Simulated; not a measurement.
**C₃H₁₂InNO₂Si: single points with varied inputs**

Aim: run C₃H₁₂InNO₂Si under a spread of inputs, and see what each costs and gives.

Program: an electronic-structure code, Gaussian basis. Level of theory: the settings change from run to run. These are calculated values, not measurements.

## Step 1: The relaxed structure

An earlier PBE0-D4 in a triple-zeta def2 set relaxation fixed the geometry. In takes a core potential in def2 sets; no spin-orbit term is included.

SMILES `C[O][In]([O][SiH3])[N](C)C`, 20 atoms, charge 0, spin multiplicity 1.

Atoms are counted from 1 here; the program's logs count them from 0.

Bond lengths: C1–O2 1.407 Å, C1–H9 1.098 Å, C1–H10 1.095 Å, C1–H11 1.098 Å, O2–In3 1.972 Å, In3–O4 1.983 Å, In3–N6 1.983 Å, O4–Si5 1.623 Å, Si5–H12 1.488 Å, Si5–H13 1.493 Å, Si5–H14 1.493 Å, N6–C7 1.440 Å, N6–C8 1.441 Å, C7–H15 1.092 Å, C7–H16 1.101 Å, C7–H17 1.100 Å, C8–H18 1.100 Å, C8–H19 1.092 Å and more. Angles: O2–C1–H9 112.7°, O2–C1–H10 108.1°, O2–C1–H11 112.9°, H9–C1–H10 107.6°, H9–C1–H11 107.7°, H10–C1–H11 107.6°, C1–O2–In3 121.2°, O2–In3–O4 117.3°, O2–In3–N6 126.2°, O4–In3–N6 116.4°, In3–O4–Si5 139.4°, O4–Si5–H12 109.5°, O4–Si5–H13 111.8°, O4–Si5–H14 111.8°, H12–Si5–H13 108.2°, H12–Si5–H14 108.2°, H13–Si5–H14 107.2°, In3–N6–C7 123.5° and more.

## Step 2: RPBE/def2-TZVPD

Set apart from the defaults: charge +1, multiplicity 2, restricted open-shell orbitals, atoms shaken by 0.08 Å, D3(BJ) with three-body dispersion.

File in.yaml:

```yaml
crystal:
  periodic: [false, false, false]
  atoms:
    - {symbol: C, position_ang: [2.183933, 2.229719, 0.093629]}
    - {symbol: O, position_ang: [0.892933, 2.126313, -0.095648]}
    - {symbol: In, position_ang: [0.021500, 0.223261, 0.042296]}
    - {symbol: O, position_ang: [1.132459, -1.453750, 0.323855]}
    - {symbol: Si, position_ang: [2.697166, -1.736945, 0.436128]}
    - {symbol: N, position_ang: [-1.988863, -0.121756, -0.105986]}
    - {symbol: C, position_ang: [-2.954925, 0.838244, -0.299337]}
    - {symbol: C, position_ang: [-2.494889, -1.535522, 0.030083]}
    - {symbol: H, position_ang: [2.593435, 1.648904, -0.796511]}
    - {symbol: H, position_ang: [2.625040, 3.208121, 0.024679]}
    - {symbol: H, position_ang: [2.551533, 1.778829, 1.100265]}
    - {symbol: H, position_ang: [2.861835, -3.222270, 0.394500]}
    - {symbol: H, position_ang: [3.221229, -1.029837, 1.501503]}
    - {symbol: H, position_ang: [3.671388, -1.289855, -0.915191]}
    - {symbol: H, position_ang: [-2.351540, 1.943031, -0.222687]}
    - {symbol: H, position_ang: [-3.454181, 0.870433, -1.202327]}
    - {symbol: H, position_ang: [-3.596604, 0.974845, 0.303906]}
    - {symbol: H, position_ang: [-3.288363, -1.564267, 0.683024]}
    - {symbol: H, position_ang: [-1.728234, -2.132544, 0.093726]}
    - {symbol: H, position_ang: [-3.057063, -1.696278, -1.099822]}
basis:
  gaussian: {orbitals: def2-TZVPD}
total_charge: 1
magnetization: {spin_polarized: false, initial_magnetization: 1}
hamiltonian: {xc: {name: RPBE}, dispersion: d3bjatm}
output: {forces: true}
```

Launch:

```console
> dft run in.yaml --threads 2 --pin off --events-out ev --progress --plain --max-ram 20480MiB --backend cuda --devices 0, --max-vram 18GiB
```

Log, shortened:

```text
Functional definition: RPBE
  name "RPBE"
  cite "Hammer, Hansen & Nørskov, Phys. Rev. B 59, 7413 (1999) doi:10.1103/PhysRevB.59.7413"
  cite "Perdew, Burke & Ernzerhof, Phys. Rev. Lett. 77, 3865 (1996) doi:10.1103/PhysRevLett.77.3865"
[...]
2387 factors; their error is unknown
[...]
mean field -21936.64498448 eV, -806.1568339875 hartree, gradient 4.1e-6 eV, S^2 0.750000; 18 other end points of the search recorded, 0 dependent functions left out
[...]
reference -21936.64505623 eV, -806.1568366245 hartree; 44, 43 occupied and 391, 392 virtual orbitals, 2387 factors
Total energy: -21939.04325017 eV, -806.2449686261 hartree
Atom 0 at     2.183933     2.229719     0.093629 Å, force     4.302518    -2.262463     0.673179 eV/Å
Atom 1 at     0.892933     2.126313    -0.095648 Å, force    -5.267211    -0.339665    -0.112924 eV/Å
Atom 2 at     0.021500     0.223261     0.042296 Å, force     1.287925     0.183459     0.118039 eV/Å
Atom 3 at     1.132459    -1.453750     0.323855 Å, force    -2.952484     1.172035    -0.469122 eV/Å
Atom 4 at     2.697166    -1.736945     0.436128 Å, force     2.647734    -1.199020    -3.357193 eV/Å
Atom 5 at    -1.988863    -0.121756    -0.105986 Å, force     0.091641    -3.265630     0.627657 eV/Å
Atom 6 at    -2.954925     0.838244    -0.299337 Å, force    10.395077     4.292783    -5.999774 eV/Å
Atom 7 at    -2.494889    -1.535522     0.030083 Å, force    -3.038314     5.031678    -5.812759 eV/Å
Atom 8 at     2.593435     1.648904    -0.796511 Å, force     0.979318     0.176001     0.864583 eV/Å
Atom 9 at     2.625040     3.208121     0.024679 Å, force    -0.245767     1.177602    -0.104211 eV/Å
Atom 10 at     2.551533     1.778829     1.100265 Å, force    -0.150021     0.287857    -1.322999 eV/Å
Atom 11 at     2.861835    -3.222270     0.394500 Å, force    -0.001610     0.007664     0.302101 eV/Å
Atom 12 at     3.221229    -1.029837     1.501503 Å, force     1.005001     1.054441     1.981855 eV/Å
Atom 13 at     3.671388    -1.289855    -0.915191 Å, force    -1.314509    -0.254966     1.435229 eV/Å
Atom 14 at    -2.351540     1.943031    -0.222687 Å, force    -1.578326    -2.383527    -0.518248 eV/Å
Atom 15 at    -3.454181     0.870433    -1.202327 Å, force    -0.862845    -0.421937    -2.859209 eV/Å
Atom 16 at    -3.596604     0.974845     0.303906 Å, force    -8.868452     0.904036     9.138798 eV/Å
Atom 17 at    -3.288363    -1.564267     0.683024 Å, force    -1.783854    -0.356944     2.073824 eV/Å
Atom 18 at    -1.728234    -2.132544     0.093726 Å, force     4.026980    -3.785523     0.773846 eV/Å
Atom 19 at    -3.057063    -1.696278    -1.099822 Å, force     1.327199    -0.017884     2.567328 eV/Å
Dipole moment:    -1.045753     0.177558    -0.017000 e Å
```

Run time: 45 s. Hardware: 1 × H100 (card shared with other runs) with 2 threads, shared host; peak host memory 1.2 GiB.

Largest force 12.767 eV/Å.

## Step 3: SPW92/x2c-TZVPPall

This run has charge -1, multiplicity 2, restricted open-shell orbitals, high accuracy, the search for lower states set to full.

File in.yaml:

```yaml
crystal:
  periodic: [false, false, false]
  atoms:
    - {symbol: C, position_ang: [2.287587, 2.121181, 0.026774]}
    - {symbol: O, position_ang: [0.888786, 2.003474, -0.063205]}
    - {symbol: In, position_ang: [0.005272, 0.241319, -0.008744]}
    - {symbol: O, position_ang: [1.164585, -1.349934, 0.226628]}
    - {symbol: Si, position_ang: [2.740033, -1.718969, 0.353796]}
    - {symbol: N, position_ang: [-1.949166, -0.090984, -0.066941]}
    - {symbol: C, position_ang: [-2.923419, 0.940175, -0.315265]}
    - {symbol: C, position_ang: [-2.492381, -1.425392, -0.087389]}
    - {symbol: H, position_ang: [2.807415, 1.655144, -0.820334]}
    - {symbol: H, position_ang: [2.539609, 3.186680, 0.024666]}
    - {symbol: H, position_ang: [2.694963, 1.686357, 0.948886]}
    - {symbol: H, position_ang: [2.897302, -3.196082, 0.447396]}
    - {symbol: H, position_ang: [3.356508, -1.105679, 1.567490]}
    - {symbol: H, position_ang: [3.518664, -1.241173, -0.827458]}
    - {symbol: H, position_ang: [-2.469803, 1.932755, -0.278694]}
    - {symbol: H, position_ang: [-3.402574, 0.827589, -1.299827]}
    - {symbol: H, position_ang: [-3.723100, 0.913991, 0.439464]}
    - {symbol: H, position_ang: [-3.269315, -1.544073, 0.681994]}
    - {symbol: H, position_ang: [-1.716817, -2.168809, 0.107472]}
    - {symbol: H, position_ang: [-2.954140, -1.667560, -1.056708]}
basis:
  gaussian: {orbitals: x2c-TZVPPall}
total_charge: -1
magnetization: {spin_polarized: false, initial_magnetization: 1}
hamiltonian: {xc: {name: SPW92}}
accuracy: high
scf: {lower_state_search: full}
```

Launched as before.

Log, shortened:

```text
Functional definition: SPW92
  name "SPW92"
  cite "Dirac, Proc. Camb. Phil. Soc. 26, 376 (1930) doi:10.1017/S0305004100016108"
  cite "Slater, Phys. Rev. 81, 385 (1951) doi:10.1103/PhysRev.81.385"
  cite "Perdew & Wang, Phys. Rev. B 45, 13244 (1992) doi:10.1103/PhysRevB.45.13244"
[...]
8442 factors; integrals over basis functions are off by at most 4.6e-7 eV
[...]
mean field -176563.38398749 eV, -6488.5846825802 hartree, gradient 8.5e-8 eV, S^2 0.750000; 9 other end points of the search recorded, 0 dependent functions left out
reference -176563.38399317 eV, -6488.5846827890 hartree; 59, 58 occupied and 397, 398 virtual orbitals, 8442 factors
Total energy: -176563.38399317 eV, -6488.5846827890 hartree
Relativity: scalar
```

Run time: 47 s. Hardware: 1 × H100 (card shared with other runs) with 2 threads, shared host; peak host memory 2 GiB.

## Step 4: HSE06/x2c-TZVPPall

Set apart from the defaults: atoms shaken by 0.08 Å, D4 dispersion.

File in.yaml:

```yaml
crystal:
  periodic: [false, false, false]
  atoms:
    - {symbol: C, position_ang: [2.354801, 2.009787, 0.121530]}
    - {symbol: O, position_ang: [0.934095, 1.968195, -0.135098]}
    - {symbol: In, position_ang: [-0.138267, 0.174646, 0.012115]}
    - {symbol: O, position_ang: [1.171239, -1.441592, 0.325707]}
    - {symbol: Si, position_ang: [2.615578, -1.601504, 0.452339]}
    - {symbol: N, position_ang: [-2.088876, -0.087402, -0.079353]}
    - {symbol: C, position_ang: [-2.947184, 0.927239, -0.319103]}
    - {symbol: C, position_ang: [-2.634571, -1.289311, -0.179103]}
    - {symbol: H, position_ang: [2.761012, 1.685195, -0.756089]}
    - {symbol: H, position_ang: [2.568105, 3.199449, 0.055501]}
    - {symbol: H, position_ang: [2.828419, 1.541411, 1.220013]}
    - {symbol: H, position_ang: [2.881680, -3.153777, 0.383022]}
    - {symbol: H, position_ang: [3.439370, -0.995093, 1.486283]}
    - {symbol: H, position_ang: [3.436573, -1.236260, -0.880164]}
    - {symbol: H, position_ang: [-2.574112, 1.763609, -0.227460]}
    - {symbol: H, position_ang: [-3.320554, 0.729801, -1.418854]}
    - {symbol: H, position_ang: [-3.752982, 0.702132, 0.559975]}
    - {symbol: H, position_ang: [-3.059994, -1.591896, 0.642456]}
    - {symbol: H, position_ang: [-1.735162, -2.251810, 0.101118]}
    - {symbol: H, position_ang: [-3.051533, -1.784052, -1.240254]}
basis:
  gaussian: {orbitals: x2c-TZVPPall}
hamiltonian: {xc: {name: HSE06}, dispersion: d4}
```

The command is unchanged.

Log, shortened:

```text
Functional definition: HSE06
  name "HSE06"
  cite "Heyd, Scuseria & Ernzerhof, J. Chem. Phys. 118, 8207 (2003) doi:10.1063/1.1564060"
  cite "Krukau, Vydrov, Izmaylov & Scuseria, J. Chem. Phys. 125, 224106 (2006) doi:10.1063/1.2404663"
  cite "Heyd & Scuseria, J. Chem. Phys. 120, 7274 (2004) doi:10.1063/1.1668634"
  cite "Ernzerhof & Perdew, J. Chem. Phys. 109, 3313 (1998) doi:10.1063/1.476928"
  cite "Perdew, Burke & Ernzerhof, Phys. Rev. Lett. 77, 3865 (1996) doi:10.1103/PhysRevLett.77.3865"
  parent pbe
[...]
  # The whole range is PBE's own exchange, as in plane waves. The composition of these papers is wPBEh.
[...]
2689 factors; their error is unknown
184 factors; integrals over basis functions are off by at most 4.7e-7 eV
[...]
mean field -176798.25968234 eV, -6497.2162051613 hartree, gradient 7.1e-5 eV, S^2 0.000000; 0 other end points of the search recorded, 0 dependent functions left out
reference -176798.25974757 eV, -6497.2162075587 hartree; 58, 58 occupied and 398, 398 virtual orbitals, 2689 factors
Total energy: -176798.65114093 eV, -6497.2305909992 hartree
Relativity: scalar
```

Wall time 4.9 s (1 × H100 (card shared with other runs) with 2 threads, shared host); peak host memory 0.97 GiB.

## Step 5: RPA/def2-mTZVPP

This run has the search for lower states set to light.

File in.yaml:

```yaml
crystal:
  periodic: [false, false, false]
  atoms:
    - {symbol: C, position_ang: [2.287587, 2.121181, 0.026774]}
    - {symbol: O, position_ang: [0.888786, 2.003474, -0.063205]}
    - {symbol: In, position_ang: [0.005272, 0.241319, -0.008744]}
    - {symbol: O, position_ang: [1.164585, -1.349934, 0.226628]}
    - {symbol: Si, position_ang: [2.740033, -1.718969, 0.353796]}
    - {symbol: N, position_ang: [-1.949166, -0.090984, -0.066941]}
    - {symbol: C, position_ang: [-2.923419, 0.940175, -0.315265]}
    - {symbol: C, position_ang: [-2.492381, -1.425392, -0.087389]}
    - {symbol: H, position_ang: [2.807415, 1.655144, -0.820334]}
    - {symbol: H, position_ang: [2.539609, 3.186680, 0.024666]}
    - {symbol: H, position_ang: [2.694963, 1.686357, 0.948886]}
    - {symbol: H, position_ang: [2.897302, -3.196082, 0.447396]}
    - {symbol: H, position_ang: [3.356508, -1.105679, 1.567490]}
    - {symbol: H, position_ang: [3.518664, -1.241173, -0.827458]}
    - {symbol: H, position_ang: [-2.469803, 1.932755, -0.278694]}
    - {symbol: H, position_ang: [-3.402574, 0.827589, -1.299827]}
    - {symbol: H, position_ang: [-3.723100, 0.913991, 0.439464]}
    - {symbol: H, position_ang: [-3.269315, -1.544073, 0.681994]}
    - {symbol: H, position_ang: [-1.716817, -2.168809, 0.107472]}
    - {symbol: H, position_ang: [-2.954140, -1.667560, -1.056708]}
basis:
  gaussian: {orbitals: def2-mTZVPP}
hamiltonian: {xc: {name: HSE06}}
correlation: {method: rpa}
scf: {lower_state_search: light}
```

Launch:

```console
> dft run in.yaml --threads 2 --pin off --events-out ev --progress --plain --max-ram 20480MiB --backend cpu
```

Log, shortened:

```text
Functional definition: HSE06
  name "HSE06"
  cite "Heyd, Scuseria & Ernzerhof, J. Chem. Phys. 118, 8207 (2003) doi:10.1063/1.1564060"
  cite "Krukau, Vydrov, Izmaylov & Scuseria, J. Chem. Phys. 125, 224106 (2006) doi:10.1063/1.2404663"
  cite "Heyd & Scuseria, J. Chem. Phys. 120, 7274 (2004) doi:10.1063/1.1668634"
  cite "Ernzerhof & Perdew, J. Chem. Phys. 109, 3313 (1998) doi:10.1063/1.476928"
  cite "Perdew, Burke & Ernzerhof, Phys. Rev. Lett. 77, 3865 (1996) doi:10.1103/PhysRevLett.77.3865"
  parent pbe
[...]
  # The whole range is PBE's own exchange, as in plane waves. The composition of these papers is wPBEh.
[...]
2438 factors; integrals over basis functions are off by at most 1.5e-3 eV
182 factors; integrals over basis functions are off by at most 3.8e-7 eV
[...]
mean field -21932.23273346 eV, -805.9946867532 hartree, gradient 3.1e-6 eV, S^2 0.000000; 0 other end points of the search recorded, 0 dependent functions left out
15 core orbitals not correlated: weight in the atoms' cores, before any rotation towards them, 1.000 or more for the frozen orbitals, at most 0.000 for the correlated occupied ones
reference -21850.94069687 eV, -803.0072595106 hartree; 29, 29 occupied and 208, 208 virtual orbitals, 2438 factors
Total energy: -21903.94192312 eV, -804.9550186495 hartree
```

Run time: 29 s. Hardware: 2 threads, shared host; peak memory 1.2 GiB.

(Part 1 of 2 ends here.)

Hardware for the timed runs behind this: 2 threads (processor not recorded), plus one NVIDIA H100 GPU for 3 of the runs. Some GPUs were shared with other jobs. The program was a development build.
